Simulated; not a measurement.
**GaAs (F-43m): band structure from a Python script**

Does GaAs (F-43m) have a gap, and where are its band edges? A script is to give a band structure; the system is GaAs (F-43m).

Computed with the Python package of the program. Level of theory: DFT PBE, plane waves, PAW.

**Measured values to compare with.**

From “Evidence of valence band perturbations in GaAsN/GaAs(001): A combined variable-angle spectroscopic ellipsometry and modulated photoreflectance investigation”, 2008, arxiv:0805.2212, for a bulk crystal of GaAs at 300 K: band gap 1.418 ± 0.005 eV (direct).

How close the calculation comes is told below.

## Step 1: Starting point

The structure is cubic, space group F-43m (No. 216). The conventional cell has a = 5.654 Å, b = 5.654 Å, c = 5.654 Å, α = 90.00°, β = 90.00°, γ = 90.00°. Around Ga (site symmetry -43m) lie 4 As at 2.45 Å. Around As (site symmetry -43m) lie 4 Ga at 2.45 Å.

No structure file is read: the coordinates are typed or built in the script.

## Step 2: Script

The input, gaas.py:

```python
"""Bands of GaAs along a path through the zone."""

import dft as az
import numpy as np

MESH = (6, 6, 6)
OCCUPATIONS = "fixed"
SCF_TOL = 1e-10
EXTRA_BANDS = 8

cell = (
    az.Lattice.of((0.0, 2.82685, 2.82685), (2.82685, 0.0, 2.82685), (2.82685, 2.82685, 0.0))
    .atom("Ga", (0.0, 0.0, 0.0))
    .atom("As", (0.25, 0.25, 0.25))
)

# high-symmetry points in fractions of the reciprocal vectors
path = [
    ("K", (-0.375, 0.0, 0.375)),
    ("G", (0.0, 0.0, 0.0)),
    ("L", (0.0, 0.0, 0.5)),
    ("W", (-0.5, -0.25, 0.25)),
    ("X", (-0.5, -0.5, 0.0)),
]
calculation = (
    cell.calculation()
    .functional(az.Functional.PBE)
    .basis(31 * az.Ry)
    .kpoints(mesh=MESH)
    .occupations(OCCUPATIONS)
    .scf(tolerance=SCF_TOL)
    .band_structure([point for _, point in path], intervals=6)
    .scf(extra_bands=EXTRA_BANDS)
)
outcome = calculation.run(threads=1, backend="cpu")
report = outcome.report

print("%-22s %14.5f eV" % ("F = E - TS", report["free_energy_ev"]))
print("%-22s %14.5f eV" % ("E", report["internal_energy_ev"]))
print("%-22s %14.5f eV" % ("Harris-Foulkes", report["harris_foulkes_ev"]))
print("%-22s %14.5f eV" % ("Fermi level", report["fermi_energy_ev"]))

bands = outcome.band_structure()
fermi = bands.fermi_energy_ev
print(f"zero of the bands: {fermi:.3f} eV, the Fermi level found on the SCF mesh")
levels = bands.channels[0].eigenvalues_ev - fermi
filled = round(report["n_electrons"]) // 2
valence, conduction = levels[:, filled - 1], levels[:, filled]
print("k (fractions)              top valence  bottom conduction (eV)")
for k, lo, hi in zip(bands.kpoints_frac, valence, conduction):
    print(f"{k[0]:7.3f} {k[1]:7.3f} {k[2]:7.3f} {lo:12.3f} {hi:13.3f}")
print(f"on this path: least direct gap {np.min(conduction - valence):.3f} eV, least gap {conduction.min() - valence.max():.3f} eV")
```

## Step 3: What the engine is handed

The engine receives this input:

```yaml
crystal:
  lattice:
    - [0.0, 2.82685, 2.82685]
    - [2.82685, 0.0, 2.82685]
    - [2.82685, 2.82685, 0.0]
  atoms:
    - { symbol: Ga, position: [0.0, 0.0, 0.0] }
    - { symbol: As, position: [0.25, 0.25, 0.25] }
basis:
  ecutwfc: 421.77648681281397
kpoints:
  mp_grid:
    grid: [6, 6, 6]
  band_path:
    path:
      - [-0.375, 0.0, 0.375]
      - [0.0, 0.0, 0.0]
      - [0.0, 0.0, 0.5]
      - [-0.5, -0.25, 0.25]
      - [-0.5, -0.5, 0.0]
    npoints: 6
hamiltonian:
  xc: pbe
scf:
  n_extra_bands: 8
  convergence:
    dr2_threshold: 1.0e-10
  occupations:
    method: fixed
```

## Step 4: Running it

On the command line:

```console
$ python gaas.py
```

The program printed:

```text
F = E - TS                -8639.81407 eV
E                         -8639.81407 eV
Harris-Foulkes            -8639.81407 eV
Fermi level                   8.19139 eV
zero of the bands: 8.191 eV, the Fermi level found on the SCF mesh
k (fractions)              top valence  bottom conduction (eV)
 -0.375   0.000   0.375       -2.257         1.964
 -0.312   0.000   0.312       -1.782         2.388
 -0.250   0.000   0.250       -1.220         2.731
 -0.187   0.000   0.187       -0.680         2.686
 -0.125   0.000   0.125       -0.279         2.291
 -0.062   0.000   0.062       -0.063         1.605
  0.000   0.000   0.000        0.000         0.514
  0.000   0.000   0.083       -0.113         1.355
  0.000   0.000   0.167       -0.380         1.632
  0.000   0.000   0.250       -0.678         1.450
  0.000   0.000   0.333       -0.926         1.216
  0.000   0.000   0.417       -1.086         1.055
  0.000   0.000   0.500       -1.141         1.000
 -0.083  -0.042   0.458       -1.234         1.496
 -0.167  -0.083   0.417       -1.508         2.321
 -0.250  -0.125   0.375       -1.936         3.027
 -0.333  -0.167   0.333       -2.455         3.606
 -0.417  -0.208   0.292       -2.977         4.140
 -0.500  -0.250   0.250       -3.340         4.621
 -0.500  -0.292   0.208       -3.304         4.084
 -0.500  -0.333   0.167       -3.199         3.277
 -0.500  -0.375   0.125       -3.045         2.561
 -0.500  -0.417   0.083       -2.873         1.985
 -0.500  -0.458   0.042       -2.732         1.602
 -0.500  -0.500   0.000       -2.677         1.466
on this path: least direct gap 0.514 eV, least gap 0.514 eV
```

Wall time 1.7 s (1 thread of Intel Xeon 6975P-C (Granite Rapids), shared host); peak memory 0.38 GiB.

## Step 5: The run's own record

The report of the run holds:

```tsv
item	value
SCF cycles in all	8
k-points solved	16
plane waves	893
bands	22
valence electrons	28
free energy (eV)	-8639.81407
Fermi level (eV)	8.191
lowest empty less highest filled level on the mesh, by band count (eV)	0.514
```

## Step 6: Bands along the path

The run's results hold a band table, bands.tsv.

bands.tsv at the labelled points (eV, zero at the valence-band top; the bands nearest the gap):

```
point  band 11  band 12  band 13  band 14  band 15  band 16  band 17  band 18
    K   -10.26    -6.63    -3.86    -2.26     1.96     4.64     7.95     8.06
    Γ   -12.73     0.00     0.00     0.00     0.51     3.73     3.73     3.73
    L   -10.96    -6.64    -1.14    -1.14     1.00     4.64     4.64     7.76
    W   -10.17    -6.63    -3.53    -3.34     4.62     4.72     5.41     6.05
    X   -10.23    -6.82    -2.68    -2.68     1.47     1.66    10.17    10.17
```

Highest filled and lowest empty level along the path:

```
distance (1/Å)  highest filled (eV)  lowest empty (eV)
          0.00                -2.26               1.96
          0.79                -0.28               2.29
          1.50                -0.38               1.63
          2.14                -1.14               1.00
          2.67                -2.46               3.61
          3.11                -3.20               3.28
          3.48                -2.68               1.47
```

## Step 7: What came out

| quantity | value |
| --- | --- |
| free energy | -8639.8141 eV (-4319.9070 eV/atom) |
| gap on the path | 0.51 eV, direct |
| valence top / conduction bottom | at Γ / at Γ |

What this shows: Along this path the gap is 0.51 eV and direct, from the valence top at Γ to the conduction bottom at Γ. Measured gap of GaAs: 1.418 eV (direct; 300 K; “Evidence of valence band perturbations in GaAsN/GaAs(001): A combined variable-angle spectroscopic ellipsometry and modulated photoreflectance investigation”, 2008, arxiv:0805.2212). This calculation gives 0.51 eV (-63.8 %). 3 values of this kind are on record (1.412 to 1.51 eV); this one was drawn at random among those near their median, those with a stated uncertainty first. Semilocal functionals underestimate gaps, which is the main cause of such a shortfall; excitons and temperature, left out, lower measured gaps and so can't explain it. What to keep in mind:
- The Fermi level of a run with fixed occupations marks the highest occupied state on its mesh, not mid-gap.
- An absolute Fermi energy rests on an arbitrary zero of the periodic potential and has no direct meaning.
- Levels are Kohn-Sham eigenvalues on this mesh, without spin-orbit coupling.
